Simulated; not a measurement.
# BFH2O2Si: reading failed and doubtful runs

3 inputs were typed for BFH2O2Si. Each is run as it stands; the log then has to tell whether the result can be used.

Computed with an electronic-structure code, Gaussian basis. Level: the settings change from run to run.

### Step 1. The molecule

The structure was relaxed beforehand with PBE0-D4 in a triple-zeta def2 set.

7 atoms, charge 0, spin multiplicity 1.

Atoms are counted from 1 here; the program's logs count them from 0.

Angles: F1–B2–O3 126.2°, F1–B2–Si4 180.0°, F1–B2–O5 126.2°, O3–B2–Si4 53.8°, O3–B2–O5 107.6°, Si4–B2–O5 53.8°, B2–O3–Si4 84.4°, B2–Si4–O3 41.8°, B2–Si4–O5 41.8°, B2–Si4–H6 123.6°, B2–Si4–H7 123.6°, O3–Si4–O5 83.6°, O3–Si4–H6 114.4°, O3–Si4–H7 114.4°, O5–Si4–H6 114.4°, O5–Si4–H7 114.4°, H6–Si4–H7 112.8°, B2–O5–Si4 84.4°.

### Step 2. Try 1

File in.yaml:

```yaml
crystal:
  periodic: [false, false, false]
  atoms:
    - {symbol: F, position_ang: [0.218779, -3.522613, -4.245356]}
    - {symbol: B, position_ang: [0.044737, -1.612684, -1.957020]}
    - {symbol: O, position_ang: [0.242190, -2.299268, 1.065596]}
    - {symbol: Si, position_ang: [-0.010674, 1.241872, 1.445245]}
    - {symbol: O, position_ang: [-0.020295, 1.393563, -2.165134]}
    - {symbol: H, position_ang: [-2.743673, 2.215528, 2.967742]}
    - {symbol: H, position_ang: [2.557708, 2.539048, 2.846759]}
basis:
  gaussian: {orbitals: def2-mTZVP}
total_charge: -1
magnetization: {spin_polarized: true, initial_magnetization: 1}
hamiltonian: {xc: {name: HF}}
correlation: {method: rpa}
scf: {lower_state_search: light}
```

On the command line:

```console
dft run in.yaml --threads 2 --pin off --events-out ev --progress --plain --max-ram 4352MiB
```

Standard output:

```text
Functional definition: HF
  name "HF"
  cite "Fock, Z. Phys. 61, 126 (1930) doi:10.1007/BF01340294"
  parent pbe
  exchange = exact_x
  correlation = 0
994 factors; integrals over basis functions are off by at most 3.3e-4 eV
mean field evaluation 1: about -15281.4301 eV, gradient 5.8e1 eV
mean field evaluation 2: about -15281.4316 eV, gradient 5.8e1 eV
mean field evaluation 4: about -15296.4568 eV, gradient 6.0e1 eV
mean field evaluation 8: about -15325.8151 eV, gradient 1.7e1 eV
mean field evaluation 16: about -15328.3174 eV, gradient 6.6e-1 eV
mean field evaluation 32: about -15332.8227 eV, gradient 8.9e-4 eV
mean field evaluation 64: about -15332.1274 eV, gradient 1.7e-1 eV
mean field evaluation 96: about -15332.9104 eV, gradient 1.9e-6 eV
mean field evaluation 128: about -15332.9025 eV, gradient 6.9e-1 eV
mean field evaluation 160: about -15332.9222 eV, gradient 1.2e-2 eV
mean field evaluation 192: about -15332.8955 eV, gradient 1.2e-1 eV
mean field evaluation 224: about -15332.6338 eV, gradient 3.4e0 eV
mean field evaluation 256: about -15332.9708 eV, gradient 1.1e-2 eV
mean field evaluation 288: about -15332.9229 eV, gradient 6.6e-2 eV
mean field evaluation 320: about -15332.9177 eV, gradient 6.1e-2 eV
mean field evaluation 352: about -15329.0501 eV, gradient 6.0e0 eV
mean field evaluation 384: about -15332.9704 eV, gradient 3.4e-1 eV
mean field evaluation 416: about -15332.7452 eV, gradient 1.5e0 eV
mean field evaluation 448: about -15332.9639 eV, gradient 2.7e-1 eV
mean field evaluation 480: about -15332.7162 eV, gradient 7.4e0 eV
mean field evaluation 512: about -15332.8019 eV, gradient 1.8e-2 eV
mean field evaluation 544: about -15328.3396 eV, gradient 5.5e-1 eV
mean field evaluation 576: about -15331.4927 eV, gradient 2.9e-1 eV
mean field -15332.97083796 eV, -563.4762852343 hartree, gradient 7.1e-8 eV, S^2 4.630984; 23 other end points of the search recorded, 0 dependent functions left out
9 core orbitals not correlated: weight in the atoms' cores, before any rotation towards them, 1.000 or more for the frozen orbitals, at most 0.000 for the correlated occupied ones
reference -15332.97083796 eV, -563.4762852343 hartree; 15, 14 occupied and 90, 91 virtual orbitals, 994 factors
Total energy: -15351.10263356 eV, -564.1426164321 hartree
```

Run time: 75 s. Hardware: 2 threads of Arm Neoverse V2, shared host; peak memory 0.31 GiB.

What is wrong: It ended without an error, which proves nothing about the input. The geometry is stretched to more than twice its size. The shortest distance is 2.99 Å (F1–B2), against 1.31 Å in the relaxed molecule. It also asks for charge -1 and multiplicity 2, another species or state than the molecule above. Its coordinates are also moved off the relaxed structure. Its energy is no property of the relaxed molecule. To mend it, use the relaxed coordinates, and set charge and spin to those of the species named.

### Step 3. Try 2

File in.yaml:

```yaml
crystal:
  periodic: [false, false, false]
  atoms:
    - {symbol: F, position_ang: [0.056624, -1.593023, -1.912622]}
    - {symbol: B, position_ang: [0.031308, -0.756941, -0.906088]}
    - {symbol: O, position_ang: [0.072577, -1.093563, 0.441146]}
    - {symbol: Si, position_ang: [-0.008720, 0.567833, 0.688791]}
    - {symbol: O, position_ang: [-0.041452, 0.627780, -0.991541]}
    - {symbol: H, position_ang: [-1.252003, 1.026647, 1.338997]}
    - {symbol: H, position_ang: [1.202965, 1.153168, 1.295616]}
basis:
  gaussian: {orbitals: def2-SVP}
magnetization: {spin_polarized: true, initial_magnetization: 0}
hamiltonian: {xc: {name: B3LYP-D3}}
```

The command is unchanged.

Standard output:

```text
Error: YAML parse error: error: line 14 column 19: hamiltonian.xc: no functional is named "B3LYP-D3"; the names, which are not case-sensitive, are SVWN5, SPW92, PBE, PBE0, PBEsol, revPBE, revPBE0, RPBE, rPW86-PBE, HSE06, wPBEh, LC-wPBE, HISS, HF, BLYP, B3LYP, B3LYP5, BHLYP, CAM-B3LYP, r2SCAN, r2SCANh, r2SCAN0, r2SCAN50, B97, wB97, wB97X, wB97X-V, B97M-V, wB97M-V, B2PLYP, B2GP-PLYP, PBE0-DH, PBE-QIDH
  --> <input>:14:19
   |
12 |   gaussian: {orbitals: def2-SVP}
13 | magnetization: {spin_polarized: true, initial_magnetization: 0}
14 | hamiltonian: {xc: {name: B3LYP-D3}}
   |                   ^ hamiltonian.xc: no functional is named "B3LYP-D3"; the names, which are not case-sensitive, are SVWN5, SPW92, PBE, PBE0, PBEsol, revPBE, revPBE0, RPBE, rPW86-PBE, HSE06, wPBEh, LC-wPBE, HISS, HF, BLYP, B3LYP, B3LYP5, BHLYP, CAM-B3LYP, r2SCAN, r2SCANh, r2SCAN0, r2SCAN50, B97, wB97, wB97X, wB97X-V, B97M-V, wB97M-V, B2PLYP, B2GP-PLYP, PBE0-DH, PBE-QIDH
```

Run time: 0.05 s. Hardware: 2 threads of Arm Neoverse V2, shared host.

What is wrong: The program refused the input. The method's name isn't one that the program takes here. Cure: name a functional that the program knows.

### Step 4. Try 3

File in.yaml:

```yaml
crystal:
  periodic: [false, false, false]
  atoms:
    - {symbol: F, position_ang: [0.056624, -1.593023, -1.912622]}
    - {symbol: B, position_ang: [0.031308, -0.756941, -0.906088]}
    - {symbol: O, position_ang: [0.291280, 0.867833, 0.738791]}
    - {symbol: Si, position_ang: [-0.008720, 0.567833, 0.688791]}
    - {symbol: O, position_ang: [-0.041452, 0.627780, -0.991541]}
    - {symbol: H, position_ang: [-1.252003, 1.026647, 1.338997]}
    - {symbol: H, position_ang: [1.202965, 1.153168, 1.295616]}
basis:
  gaussian: {orbitals: x2c-TZVPPall}
total_charge: -1
magnetization: {spin_polarized: true, initial_magnetization: 1}
hamiltonian: {xc: {name: r2SCAN}}
```

Launched as before.

Standard output:

```text
Functional definition: r2SCAN
  name "r2SCAN"
  cite "Furness, Kaplan, Ning, Perdew & Sun, J. Phys. Chem. Lett. 11, 8208 (2020) doi:10.1021/acs.jpclett.0c02405"
  cite "Furness, Kaplan, Ning, Perdew & Sun, J. Phys. Chem. Lett. 11, 9248 (2020) doi:10.1021/acs.jpclett.0c03077"
  parent r2scan
  parameter k0 = 0.174
  parameter k1 = 0.065
  parameter a1 = 4.9479
  exchange = r2scan_x(k0 = k0, k1 = k1, a1 = a1)
  correlation = r2scan_c
1048 factors; their error is unknown
mean field evaluation 1: about -14916.1678 eV, gradient 1.0e2 eV
mean field evaluation 2: about -14842.5354 eV, gradient 1.4e2 eV
mean field evaluation 4: about -14934.4860 eV, gradient 1.9e1 eV
mean field evaluation 8: about -14935.7975 eV, gradient 6.0e-1 eV
mean field evaluation 16: about -14935.7918 eV, gradient 3.3e-3 eV
mean field evaluation 32: about -14935.5286 eV, gradient 2.0e0 eV
mean field -14935.79175847 eV, -548.8802232804 hartree, gradient 4.0e-5 eV, S^2 0.765920; 5 other end points of the search recorded, 0 dependent functions left out
reference -14935.79177357 eV, -548.8802238354 hartree; 24, 23 occupied and 170, 171 virtual orbitals, 1048 factors
Total energy: -14935.79177357 eV, -548.8802238354 hartree
Relativity: scalar
```

Run time: 14 s. Hardware: 2 threads of Arm Neoverse V2, shared host; peak memory 0.35 GiB.

Diagnosis: It ended without an error, which proves nothing about the input. One atom was put on top of another. The shortest distance is 0.43 Å (O3–Si4), against 1.31 Å in the relaxed molecule. It also asks for charge -1 and multiplicity 2, another species or state than the molecule above. Its energy is no property of the relaxed molecule. Cure: restore the atom's position, and set charge and spin to those of the species named.

### Step 5. Summary

```tsv
try	level	ended	cause	time
1	RPA/def2-mTZVP	converged	the geometry is stretched to more than twice its size	75 s
2	B3LYP-D3/def2-SVP	refused	the method's name isn't one that the program takes here	0.05 s
3	r2SCAN/x2c-TZVPPall	converged	one atom was put on top of another	14 s
```

**Reading.** 2 converged, 1 refused. A refusal costs next to no computing time. The dangerous case is the input that converges on a wrong geometry, charge, spin, basis or grid: often only a look at the input shows it.
